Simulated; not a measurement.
# ScAl: tests of the settings

Aim, for ScAl: relax the cell with several choices of k mesh.

Program: an electronic-structure code. Level of theory: DFT PBE, scalar-relativistic, plane waves, PAW. These are calculated values, not measurements.

## Step 1: The starting structure

It takes space group Pm-3m (No. 221, cubic). Conventional cell: a = 3.370 Å, b = 3.370 Å, c = 3.370 Å, α = 90.00°, β = 90.00°, γ = 90.00°. Sc (site symmetry m-3m) is surrounded by 8 Al at 2.92 Å. Al (site symmetry m-3m) is surrounded by 8 Sc at 2.92 Å.

Coordinates:

```cif
data_structure
_symmetry_space_group_name_H-M 'P 1'
_symmetry_Int_Tables_number 1
_cell_length_a 3.3703
_cell_length_b 3.3703
_cell_length_c 3.3703
_cell_angle_alpha 90.000
_cell_angle_beta 90.000
_cell_angle_gamma 90.000
_cell_volume 38.28
loop_
_atom_site_label
_atom_site_type_symbol
_atom_site_fract_x
_atom_site_fract_y
_atom_site_fract_z
_atom_site_occupancy
Sc1 Sc 0.50000 0.50000 0.50000 1
Al1 Al 0.00000 0.00000 0.00000 1
```

The structure comes from the Materials Project (structure only); it is used as listed.

## Step 2: The base run, which the others are set against

Contents of input.yaml:

```yaml
crystal:
  lattice:
    - [3.37034897, 0.0, 0.0]
    - [0.0, 3.37034897, 0.0]
    - [0.0, 0.0, 3.37034897]
  atoms:
    - { symbol: Sc, position: [0.5, 0.5, 0.5] }
    - { symbol: Al, position: [0.0, 0.0, 0.0] }
basis:
  ecutwfc: 420
kpoints:
  mp_grid: { grid: [12, 12, 12] }
hamiltonian:
  xc: pbe
scf:
  occupations: { method: gaussian, width: 0.1 }
output:
  forces: true
  stress: true
  eigenvalues: true
  populations: true
  write_density: true
  write_potential: true
  elf: true
  volumetric_format: npy
```

It was run beforehand and gave: -1337.1047 eV/atom at zero smearing, pressure 0.59 GPa, largest force 0.000 eV/Å, no gap on the mesh, in 6 SCF cycles and 2.5 s.

## Step 3: Relaxing with k mesh 1×1×1

Changes to input.yaml since step 2:

```diff
@@ -11,3 +11,3 @@
 kpoints:
-  mp_grid: { grid: [12, 12, 12] }
+  mp_grid: { grid: [1, 1, 1] }
 hamiltonian:
@@ -20,6 +20,6 @@
   eigenvalues: true
-  populations: true
-  write_density: true
-  write_potential: true
-  elf: true
-  volumetric_format: npy
+relax:
+  adjacent_minimum: "off"
+  f_tol: 0.01
+  max_steps: 60
+  cell: { stress_tol: 0.05 }
```

Launch:

```
$ dft run input.yaml --threads 1 --pin off --max-ram 2560MiB --backend cpu --events-out ev --progress --plain --runs-dir out
```

The log of the run:

```text
Warning: RAYON_NUM_THREADS=1 ignored (pool sized by the plan → 1); use --threads N
Engine: dft, x86_64-unknown-linux-gnu
Pseudopotentials: kind: paw
Pseudopotential: Sc, paw, valence charge 11, recommended cutoff 420 eV (normal), Sc.paw
Pseudopotential: Al, paw, valence charge 3, recommended cutoff 420 eV (normal), Al.paw
Functional definition: PBE
  parameter kappa = 0.804
  parameter beta = 0.06672455060314922
  exchange = pbe_x(kappa = kappa, mu = beta*pi^2/3)
  correlation = pbe_c(beta = beta)
Crystal: 2 atoms, lattice volume = 38.285 Å³
Basis set: ecut = 420 eV, 739 PW (Γ), exchange–correlation on 48×48×48 points (8 copies of the dense FFT grid, shifted against one another)
Bands: 11, of which v1, the nominal top of the filled ones, is band 7 counted from 1 (6 counted from 0)
Symmetry: 48 space group operations
Space group: Pm-3m (ITA 221), of the structure as read, at distance tolerance 3.4e-5 Å
k-points: 1
Non-local potential: Sc, projectors of the file, l = 0: 3, l = 1: 2, l = 2: 3, l = 3: 1
Non-local potential: Al, projectors of the file, l = 0: 2, l = 1: 2, l = 2: 1
PAW form: soft (Blöchl's): semilocal exchange-correlation on the pseudo side does not see the compensation charge
PAW one-centre angular grid: Sc, 590 points (default); XC on 64 Gauss nodes
PAW one-centre angular grid: Al, 110 points (default); XC on 64 Gauss nodes
Initial density: superposition of atomic densities (neutral atoms: chi_scale 0, normalization atom), corrected by the library's trained network
Initial wavefunctions: pseudopotential atomic-orbital guess
Functional: x = pbe(κ = 0.804, μ = 0.2195149727645171), c = pbe(β = 0.06672455060314922)
SCF iter   1: F=—  HF=-2674.948256 eV  |F-HF|=—  |Δ(HF+E_count)|=         —  Δρ=1.14e-1  dr2=7.74e0  ethr=1.77e-3  ⟨swp⟩=5.0  Hψ=60  notcnv=0
preconditioner: auto → none  [insulator: Δε(μ)=3.355 eV  Ē_g=6.210 eV  σ=0.100 eV  W_gap=1.00  n_scr=6 (ndim 8)  ℏωp=14.7 eV  f_vac=0.000  D(μ)=0.00/eV (n_scr^D=0)  ε∞_Penn≈6.6]
SCF iter   2: F=—  HF=-2673.241935 eV  |F-HF|=—  |Δ(HF+E_count)|=    1.71e0  Δρ=6.51e-2  dr2=1.59e0  ethr=1.77e-3  ⟨swp⟩=4.0  Hψ=35  notcnv=0
SCF iter   3: F=—  HF=-2672.768835 eV  |F-HF|=—  |Δ(HF+E_count)|=   4.73e-1  Δρ=2.08e-2  dr2=1.35e-1  ethr=1.77e-3  ⟨swp⟩=3.0  Hψ=31  notcnv=0
SCF iter   4: F=—  HF=-2672.765550 eV  |F-HF|=—  |Δ(HF+E_count)|=   3.29e-3  Δρ=3.60e-3  dr2=2.91e-3  ethr=9.65e-4  ⟨swp⟩=3.0  Hψ=21  notcnv=0
SCF iter   5: F=—  HF=-2672.767584 eV  |F-HF|=—  |Δ(HF+E_count)|=   2.03e-3  Δρ=1.66e-3  dr2=9.42e-4  ethr=2.08e-5  ⟨swp⟩=2.0  Hψ=22  notcnv=0
SCF iter   6: F=—  HF=-2672.767275 eV  |F-HF|=—  |Δ(HF+E_count)|=   3.08e-4  Δρ=4.05e-4  dr2=5.67e-5  ethr=6.73e-6  ⟨swp⟩=3.0  Hψ=18  notcnv=0
SCF iter   7: F=—  HF=-2672.767263 eV  |F-HF|=—  |Δ(HF+E_count)|=   1.25e-5  Δρ=4.09e-5  dr2=5.91e-7  ethr=4.05e-7  ⟨swp⟩=3.0  Hψ=18  notcnv=0
SCF iter   8: F=-2672.767263 eV  HF=-2672.767263 eV  |F-HF|=1.39e-9  |Δ(HF+E_count)|=   1.97e-7  Δρ=2.03e-6  dr2=1.60e-9  ethr=7.14e-10  ⟨swp⟩=7.0  Hψ=74  notcnv=0
SCF 1 converged in 8 iterations: F = -2672.767263 eV  dr2 = 1.60e-9
relax step   1: F+E_penalty+E_count = -2672.76726268 eV  Δ(F+E_penalty+E_count) = +0.000e0 eV  max|allowed force component| = 4.050e-25 eV/Å  Δτ_max = 0.0000 Å  P = -28.052 GPa  Ω = 38.285 Å³  (8 SCF iters, dr2 threshold 1.00e-7 eV, accepted)
Crystal: 2 atoms, lattice volume = 32.954 Å³
Basis set: ecut = 420 eV, 619 PW (Γ), exchange–correlation on 48×48×48 points (8 copies of the dense FFT grid, shifted against one another)
Initial density: handed on by an earlier stage of this run
Initial wavefunctions: those handed on with the density
iter 1 solved again at ethr=3.20e-4 eV; its pass at ethr=3.10e-3 eV (dr2=4.49e-2 eV) is discarded
SCF iter   1: F=—  HF=-2673.642352 eV  |F-HF|=—  |Δ(HF+E_count)|=         —  Δρ=1.10e-2  dr2=4.48e-2  ethr=3.20e-4  ⟨swp⟩=1.0  Hψ=84  notcnv=0
preconditioner: auto → none  [insulator: Δε(μ)=3.904 eV  Ē_g=7.359 eV  σ=0.100 eV  W_gap=1.00  n_scr=6 (ndim 8)  ℏωp=15.8 eV  f_vac=0.000  D(μ)=0.00/eV (n_scr^D=0)  ε∞_Penn≈5.6]
SCF iter   2: F=—  HF=-2673.636111 eV  |F-HF|=—  |Δ(HF+E_count)|=   6.24e-3  Δρ=5.26e-3  dr2=6.41e-3  ethr=3.20e-4  ⟨swp⟩=2.0  Hψ=18  notcnv=0
SCF iter   3: F=—  HF=-2673.636455 eV  |F-HF|=—  |Δ(HF+E_count)|=   3.44e-4  Δρ=2.32e-3  dr2=1.55e-3  ethr=4.58e-5  ⟨swp⟩=2.0  Hψ=21  notcnv=0
SCF iter   4: F=—  HF=-2673.636581 eV  |F-HF|=—  |Δ(HF+E_count)|=   1.25e-4  Δρ=4.24e-4  dr2=3.08e-5  ethr=1.10e-5  ⟨swp⟩=2.0  Hψ=14  notcnv=0
SCF iter   5: F=—  HF=-2673.636582 eV  |F-HF|=—  |Δ(HF+E_count)|=   1.25e-6  Δρ=2.10e-5  dr2=7.09e-8  ethr=1.43e-9  ⟨swp⟩=4.0  Hψ=68  notcnv=0
SCF iter   6: F=-2673.636582 eV  HF=-2673.636582 eV  |F-HF|=7.44e-10  |Δ(HF+E_count)|=   6.85e-8  Δρ=2.29e-6  dr2=1.16e-9  ethr=5.06e-10  ⟨swp⟩=2.0  Hψ=33  notcnv=0
SCF 2 converged in 6 iterations: F = -2673.636582 eV  dr2 = 1.16e-9
relax step   2: F+E_penalty+E_count = -2673.63658199 eV  Δ(F+E_penalty+E_count) = -8.693e-1 eV  max|allowed force component| = 2.605e-30 eV/Å  Δτ_max = 0.0000 Å  P = -23.112 GPa  Ω = 32.954 Å³  energy of the carried Pulay correction = +4.670e-4 eV  (6 SCF iters, dr2 threshold 2.00e-7 eV, accepted)
Crystal: 2 atoms, lattice volume = 28.171 Å³
Basis set: ecut = 420 eV, 515 PW (Γ), exchange–correlation on 48×48×48 points (8 copies of the dense FFT grid, shifted against one another)
iter 1 solved again at ethr=2.40e-4 eV; its pass at ethr=3.10e-3 eV (dr2=3.37e-2 eV) is discarded
SCF iter   1: F=—  HF=-2674.164237 eV  |F-HF|=—  |Δ(HF+E_count)|=         —  Δρ=1.18e-2  dr2=3.36e-2  ethr=2.40e-4  ⟨swp⟩=1.0  Hψ=82  notcnv=0
preconditioner: auto → none  [insulator: Δε(μ)=5.335 eV  Ē_g=8.637 eV  σ=0.100 eV  W_gap=1.00  n_scr=6 (ndim 8)  ℏωp=17.1 eV  f_vac=0.000  D(μ)=0.00/eV (n_scr^D=0)  ε∞_Penn≈4.9]
SCF iter   2: F=—  HF=-2674.160884 eV  |F-HF|=—  |Δ(HF+E_count)|=   3.35e-3  Δρ=5.40e-3  dr2=5.14e-3  ethr=2.40e-4  ⟨swp⟩=2.0  Hψ=18  notcnv=0
SCF iter   3: F=—  HF=-2674.161983 eV  |F-HF|=—  |Δ(HF+E_count)|=   1.10e-3  Δρ=2.38e-3  dr2=1.48e-3  ethr=3.67e-5  ⟨swp⟩=3.0  Hψ=22  notcnv=0
SCF iter   4: F=—  HF=-2674.161701 eV  |F-HF|=—  |Δ(HF+E_count)|=   2.82e-4  Δρ=3.82e-4  dr2=2.27e-5  ethr=1.06e-5  ⟨swp⟩=2.0  Hψ=14  notcnv=0
SCF iter   5: F=—  HF=-2674.161664 eV  |F-HF|=—  |Δ(HF+E_count)|=   3.70e-5  Δρ=2.54e-5  dr2=1.04e-7  ethr=1.43e-9  ⟨swp⟩=4.0  Hψ=67  notcnv=0
SCF iter   6: F=-2674.161664 eV  HF=-2674.161664 eV  |F-HF|=1.13e-9  |Δ(HF+E_count)|=   6.14e-8  Δρ=2.87e-6  dr2=1.33e-9  ethr=7.45e-10  ⟨swp⟩=2.0  Hψ=33  notcnv=0
SCF 3 converged in 6 iterations: F = -2674.161664 eV  dr2 = 1.33e-9
relax step   3: F+E_penalty+E_count = -2674.16166432 eV  Δ(F+E_penalty+E_count) = -5.251e-1 eV  max|allowed force component| = 2.124e-30 eV/Å  Δτ_max = 0.0000 Å  P = -9.964 GPa  Ω = 28.171 Å³  energy of the carried Pulay correction = +9.501e-4 eV  (6 SCF iters, dr2 threshold 2.00e-7 eV, accepted)
Crystal: 2 atoms, lattice volume = 25.388 Å³
Basis set: ecut = 420 eV, 485 PW (Γ), exchange–correlation on 48×48×48 points (8 copies of the dense FFT grid, shifted against one another)
iter 1 solved again at ethr=8.38e-5 eV; its pass at ethr=3.10e-3 eV (dr2=1.17e-2 eV) is discarded
SCF iter   1: F=—  HF=-2674.210804 eV  |F-HF|=—  |Δ(HF+E_count)|=         —  Δρ=8.05e-3  dr2=1.17e-2  ethr=8.38e-5  ⟨swp⟩=1.0  Hψ=77  notcnv=0
preconditioner: auto → none  [insulator: Δε(μ)=6.445 eV  Ē_g=19.979 eV  σ=0.100 eV  W_gap=1.00  n_scr=6 (ndim 8)  ℏωp=25.5 eV  f_vac=0.000  D(μ)=0.00/eV (n_scr^D=0)  ε∞_Penn≈2.6]
SCF iter   2: F=—  HF=-2674.210348 eV  |F-HF|=—  |Δ(HF+E_count)|=   4.56e-4  Δρ=3.75e-3  dr2=2.08e-3  ethr=8.38e-5  ⟨swp⟩=2.0  Hψ=14  notcnv=0
SCF iter   3: F=—  HF=-2674.210899 eV  |F-HF|=—  |Δ(HF+E_count)|=   5.51e-4  Δρ=1.26e-3  dr2=3.79e-4  ethr=1.48e-5  ⟨swp⟩=3.0  Hψ=18  notcnv=0
SCF iter   4: F=—  HF=-2674.210802 eV  |F-HF|=—  |Δ(HF+E_count)|=   9.78e-5  Δρ=1.88e-4  dr2=6.24e-6  ethr=2.70e-6  ⟨swp⟩=3.0  Hψ=18  notcnv=0
SCF iter   5: F=—  HF=-2674.210782 eV  |F-HF|=—  |Δ(HF+E_count)|=   1.96e-5  Δρ=1.89e-5  dr2=4.21e-8  ethr=1.43e-9  ⟨swp⟩=3.0  Hψ=40  notcnv=0
SCF iter   6: F=-2674.210782 eV  HF=-2674.210782 eV  |F-HF|=3.29e-10  |Δ(HF+E_count)|=   3.75e-8  Δρ=2.20e-6  dr2=7.21e-10  ethr=3.01e-10  ⟨swp⟩=2.0  Hψ=33  notcnv=0
SCF 4 converged in 6 iterations: F = -2674.210782 eV  dr2 = 7.21e-10
relax step   4: F+E_penalty+E_count = -2674.21078201 eV  Δ(F+E_penalty+E_count) = -4.912e-2 eV  max|allowed force component| = 4.930e-31 eV/Å  Δτ_max = 0.0000 Å  P = +5.768 GPa  Ω = 25.388 Å³  energy of the carried Pulay correction = +1.265e-3 eV  (6 SCF iters, dr2 threshold 2.00e-7 eV, accepted)
Crystal: 2 atoms, lattice volume = 26.236 Å³
iter 1 solved again at ethr=8.77e-6 eV; its pass at ethr=3.10e-3 eV (dr2=1.23e-3 eV) is discarded
SCF iter   1: F=—  HF=-2674.225597 eV  |F-HF|=—  |Δ(HF+E_count)|=         —  Δρ=2.57e-3  dr2=1.24e-3  ethr=8.77e-6  ⟨swp⟩=1.0  Hψ=73  notcnv=0
preconditioner: auto → none  [insulator: Δε(μ)=6.062 eV  Ē_g=19.726 eV  σ=0.100 eV  W_gap=1.00  n_scr=6 (ndim 8)  ℏωp=25.1 eV  f_vac=0.000  D(μ)=0.00/eV (n_scr^D=0)  ε∞_Penn≈2.6]
SCF iter   2: F=—  HF=-2674.225600 eV  |F-HF|=—  |Δ(HF+E_count)|=   3.43e-6  Δρ=1.21e-3  dr2=2.27e-4  ethr=8.77e-6  ⟨swp⟩=2.0  Hψ=14  notcnv=0
SCF iter   3: F=—  HF=-2674.225669 eV  |F-HF|=—  |Δ(HF+E_count)|=   6.92e-5  Δρ=4.02e-4  dr2=4.06e-5  ethr=1.62e-6  ⟨swp⟩=3.0  Hψ=18  notcnv=0
SCF iter   4: F=—  HF=-2674.225620 eV  |F-HF|=—  |Δ(HF+E_count)|=   4.90e-5  Δρ=6.05e-5  dr2=7.23e-7  ethr=2.90e-7  ⟨swp⟩=3.0  Hψ=18  notcnv=0
SCF iter   5: F=-2674.225621 eV  HF=-2674.225621 eV  |F-HF|=5.00e-9  |Δ(HF+E_count)|=   2.38e-7  Δρ=6.50e-6  dr2=4.28e-9  ethr=1.43e-9  ⟨swp⟩=5.0  Hψ=57  notcnv=0
SCF 5 converged in 5 iterations: F = -2674.225621 eV  dr2 = 4.28e-9
relax step   5: F+E_penalty+E_count = -2674.22562059 eV  Δ(F+E_penalty+E_count) = -1.484e-2 eV  max|allowed force component| = 5.259e-30 eV/Å  Δτ_max = 0.0000 Å  P = +0.040 GPa  Ω = 26.236 Å³  energy of the carried Pulay correction = +1.166e-3 eV  (5 SCF iters, dr2 threshold 2.00e-7 eV, accepted)
Basis set: ecut = 420 eV, 485 PW (Γ), exchange–correlation on 40×40×40 points (8 copies of the dense FFT grid, shifted against one another)
Initial wavefunctions: pseudopotential atomic-orbital guess (no wavefunctions were taken with the density)
iter 1 solved again at ethr=6.49e-8 eV; its pass at ethr=3.10e-3 eV (dr2=9.08e-6 eV) is discarded
SCF iter   1: F=—  HF=-2674.223818 eV  |F-HF|=—  |Δ(HF+E_count)|=         —  Δρ=4.90e-4  dr2=7.48e-6  ethr=6.49e-8  ⟨swp⟩=2.0  Hψ=95  notcnv=0
preconditioner: auto → none  [insulator: Δε(μ)=6.063 eV  Ē_g=19.727 eV  σ=0.100 eV  W_gap=1.00  n_scr=6 (ndim 8)  ℏωp=25.1 eV  f_vac=0.000  D(μ)=0.00/eV (n_scr^D=0)  ε∞_Penn≈2.6]
SCF iter   2: F=—  HF=-2674.223743 eV  |F-HF|=—  |Δ(HF+E_count)|=   7.47e-5  Δρ=2.46e-4  dr2=2.01e-6  ethr=5.34e-8  ⟨swp⟩=2.0  Hψ=18  notcnv=0
SCF iter   3: F=—  HF=-2674.223758 eV  |F-HF|=—  |Δ(HF+E_count)|=   1.50e-5  Δρ=3.49e-5  dr2=3.15e-7  ethr=1.43e-8  ⟨swp⟩=2.0  Hψ=13  notcnv=0
SCF iter   4: F=—  HF=-2674.223752 eV  |F-HF|=—  |Δ(HF+E_count)|=   5.58e-6  Δρ=6.80e-6  dr2=4.68e-9  ethr=2.25e-9  ⟨swp⟩=3.0  Hψ=18  notcnv=0
SCF iter   5: F=—  HF=-2674.223752 eV  |F-HF|=—  |Δ(HF+E_count)|=  6.31e-10  Δρ=1.45e-6  dr2=1.44e-10  ethr=3.34e-11  ⟨swp⟩=3.0  Hψ=18  notcnv=0
SCF iter   6: F=-2674.223752 eV  HF=-2674.223752 eV  |F-HF|=0.00e0  |Δ(HF+E_count)|=  1.00e-10  Δρ=1.04e-7  dr2=8.39e-13  ethr=1.00e-12  ⟨swp⟩=4.0  Hψ=36  notcnv=0
SCF 6 converged in 6 iterations: F = -2674.223752 eV  dr2 = 8.39e-13
relax step   6: F+E_penalty+E_count = -2674.22375223 eV  Δ(F+E_penalty+E_count) = +1.868e-3 eV  max|allowed force component| = 6.732e-29 eV/Å  Δτ_max = 0.0000 Å  P = +0.014 GPa  Ω = 26.236 Å³  stress off target by 1.35e-2 GPa  SCF on the basis re-selected at this cell (its energy is not comparable with the rows above)  (6 SCF iters)
basis re-selected at this cell: Δ(F+E_penalty+E_count) = +1.868e-3 eV, ΔP = -0.026 GPa vs the last step (what re-selecting the basis moved, of the pressure what is left beyond the Pulay correction that the steps carried, after the strain that the cell walked since its last selection, with what the two solves' SCF thresholds leave and, on support functions, any second-order correction that the steps lacked; it is no measure of the basis error at this ecutwfc). The dense FFT grid was sized anew with the basis: this SCF ran on 20×20×20 points, the steps before it on 24×24×24, so part of this shift can come from that change (see relax.cell in the input reference). This SCF's stress stands 1.35e-2 GPa from its target on what of the cell is left free (relax.cell.stress_tol is 5.00e-2 GPa) and its largest allowed force component is 6.73e-29 eV/Å (relax.f_tol is 1.00e-2 eV/Å): within both
SCF converged after 6 iterations
Free energy (F): -2674.223752 eV
Harris-Foulkes:  -2674.223752 eV  (|F-HF|=0.00e0)
Internal energy: -2674.223752 eV  (E = F + TS)
E sigma→0 (E₀):  -2674.223752 eV
Fermi energy:    16.947836 eV
--- Per-component energies (eV) ---
  E_band       = -59.040767
  E_kinetic    = 300.513325
  E_local      = -783.200196  (includes V_loc(G=0)·N_el)
  E_nonlocal   = 97.550271
  E_hartree    = 309.346848
  E_xc         = -151.237026
  E_vxc        = -167.650898  (∫ρ·V_xc dr)
  E_paw        = -1425.221605  (= ΣΔE_a)
  E_vpaw       = -124.946982  (= ΣTr[D̂ρ^β])
  E_aug_tail   = 0.000011  (compensation charges beyond the density's cutoff)
  E_ewald      = -1021.975381
  E_smearing   = -0.000000  (= −TS)
  E_closure    = 0.000000  (closes the sum)
  Σ components = -2674.223752   (vs F -2674.223752, Δ=0.00e0)
--- Forces (eV/Å), atoms counted from 1 ---
  atom   1  Sc     0.00000000     0.00000000    -0.00000000
  atom   2  Al     0.00000000     0.00000000     0.00000000
  max |Σ_I F_I| component: 1.35e-28 eV/Å
--- Stress (GPa, compression-positive) ---
        0.013501       0.000000       0.000000
        0.000000       0.013501       0.000000
        0.000000       0.000000       0.013501
  P = ⅓ Tr σ = 0.0135 GPa (0.135 kbar)
--- Band table (eV) ---
  k-point 0: bands = ["-31.4960", "-10.1091", "-10.1091", "-10.1091", "4.4699", "13.9165", "13.9165", "19.9799", "19.9799", "19.9799", "20.2862"]
--- Relaxed structure (5 steps of the walk, 5 accepted, 1 SCFs on fresh bases) ---
  F+E_penalty+E_count = -2674.22375223 eV   max|allowed force component| = 6.732e-29 eV/Å   (the final SCF, on the basis selected at the relaxed cell)
  cell:  # Å, volume = 26.2356 Å³
    - [2.9714176165250596, 1.147533258530728e-33, 2.182720603638867e-33]
    - [1.147533258530728e-33, 2.9714176165250596, -2.5679065925163143e-34]
    - [1.1555579666323415e-33, -2.5679065925163143e-34, 2.9714176165250596]
  atoms:
    - { symbol: Sc, position: [0.49999999999999994, 0.49999999999999994, 0.49999999999999994] }
    - { symbol: Al, position: [-1.42858325310506e-35, 1.190486233478396e-36, -2.1287390305822843e-43] }
```

Run time: 2.5 s. Hardware: 1 thread of Intel Xeon at 2.70GHz, shared host; peak memory 0.3 GiB.

Step by step:

```csv
step,E - E(step 1) (eV/cell),largest force component (eV/Å),pressure (GPa),volume (Å³)
1,0.0000,0.0000,-28.05,38.28
2,-0.8693,0.0000,-23.11,32.95
3,-1.3944,0.0000,-9.96,28.17
4,-1.4435,0.0000,5.77,25.39
5,-1.4584,0.0000,0.04,26.24
6,-1.4565,0.0000,0.01,26.24
```

Step 1 is the start. Step 6 repeats the geometry before it on a plane-wave basis chosen anew for that cell, so its energy need not be comparable with the rows above.

|  | before | after | change |
| --- | --- | --- | --- |
| a (Å) | 3.370 | 2.971 | -11.8 % |
| b (Å) | 3.370 | 2.971 | -11.8 % |
| c (Å) | 3.370 | 2.971 | -11.8 % |
| volume (Å³/atom) | 19.14 | 13.12 | -31.5 % |
| shortest distance (Å) | 2.919 | 2.573 | -11.8 % |
| space group (0.01 Å) | Pm-3m | Pm-3m | same |

Forces and stress were held to the start's 48 operations: a distortion of lower symmetry was not tested.

Read-out: -1337.1119 eV/atom at zero smearing, volume 13.12 Å³/atom and a gap of 6.06 eV on the mesh.

## Step 4: Relaxation, k mesh: 2×2×2

Changes to input.yaml since step 3:

```diff
@@ -11,3 +11,3 @@
 kpoints:
-  mp_grid: { grid: [1, 1, 1] }
+  mp_grid: { grid: [2, 2, 2] }
 hamiltonian:
```

Launch:

```
$ dft run input.yaml --threads 1 --pin off --max-ram 2560MiB --backend cpu --events-out ev --progress --plain --runs-dir out
```

The log of the run, shortened:

```text
Warning: RAYON_NUM_THREADS=1 ignored (pool sized by the plan → 1); use --threads N
[...]
[... 4 set-up lines as earlier in the session ...]
[...]
Crystal: 2 atoms, lattice volume = 38.285 Å³
Basis set: ecut = 420 eV, 739 PW (Γ), exchange–correlation on 48×48×48 points (8 copies of the dense FFT grid, shifted against one another)
Bands: 11, of which v1, the nominal top of the filled ones, is band 7 counted from 1 (6 counted from 0)
[... 2 set-up lines as earlier in the session ...]
k-points: 4 of 8
[...]
SCF iter   1: F=—  HF=-2674.650167 eV  |F-HF|=—  |Δ(HF+E_count)|=         —  Δρ=1.12e-2  dr2=3.78e-2  ethr=1.77e-3  ⟨swp⟩=5.0  Hψ=242  notcnv=0
[...]
  atom   1  Sc    -0.00000000     0.00000000    -0.00000000
  atom   2  Al     0.00000000     0.00000000    -0.00000000
[...]
--- Stress (GPa, compression-positive) ---
       -0.003096       0.000000      -0.000000
        0.000000      -0.003096      -0.000000
       -0.000000      -0.000000      -0.003096
  P = ⅓ Tr σ = -0.0031 GPa (-0.031 kbar)
--- Band table (eV) ---
  k-point 0: bands = ["-40.3233", "-18.8812", "-18.8812", "-18.8812", "1.0317", "8.7073", "8.7073", "11.9406", "11.9406", "11.9406", "13.0840"]
[...]
--- Relaxed structure (3 steps of the walk, 3 accepted, 1 SCFs on fresh bases) ---
  F+E_penalty+E_count = -2674.64624921 eV   max|allowed force component| = 7.889e-30 eV/Å   (the final SCF, on the basis selected at the relaxed cell)
  cell:  # Å, volume = 38.8904 Å³
    - [3.388031947920508, 1.023150282955719e-34, 2.246918268451775e-34]
    - [1.023150282955719e-34, 3.388031947920508, 0.0]
    - [2.246918268451775e-34, 0.0, 3.388031947920508]
  atoms:
    - { symbol: Sc, position: [0.5, 0.5, 0.5] }
    - { symbol: Al, position: [7.023868777556641e-35, -5.059566491456239e-36, -4.7619449333635514e-36] }
```

It took 2.7 s on 1 thread of Intel Xeon at 2.70GHz, shared host; peak memory 0.31 GiB.

The steps of the relaxation:

| step | energy from step 1 (eV/cell) | largest force component (eV/Å) | pressure (GPa) | volume (Å³) |
| --- | --- | --- | --- | --- |
| 1 | 0.0000 | 0.0000 | 0.78 | 38.28 |
| 2 | -0.0012 | 0.0000 | -0.06 | 38.93 |
| 3 | -0.0012 | 0.0000 | -0.01 | 38.89 |
| 4 | -0.0012 | 0.0000 | 0.00 | 38.89 |

Step 1 is the start. Step 4 repeats the geometry before it on a plane-wave basis chosen anew for that cell, so its energy need not be comparable with the rows above.

|  | before | after | change |
| --- | --- | --- | --- |
| a (Å) | 3.370 | 3.388 | +0.5 % |
| b (Å) | 3.370 | 3.388 | +0.5 % |
| c (Å) | 3.370 | 3.388 | +0.5 % |
| volume (Å³/atom) | 19.14 | 19.45 | +1.6 % |
| shortest distance (Å) | 2.919 | 2.934 | +0.5 % |
| space group (0.01 Å) | Pm-3m | Pm-3m | same |

Forces and stress were held to the start's 48 operations: a distortion of lower symmetry was not tested.

Result: -1337.3206 eV/atom at zero smearing, volume 19.45 Å³/atom and no gap on the mesh.

(Part 1 of 2 ends here.)
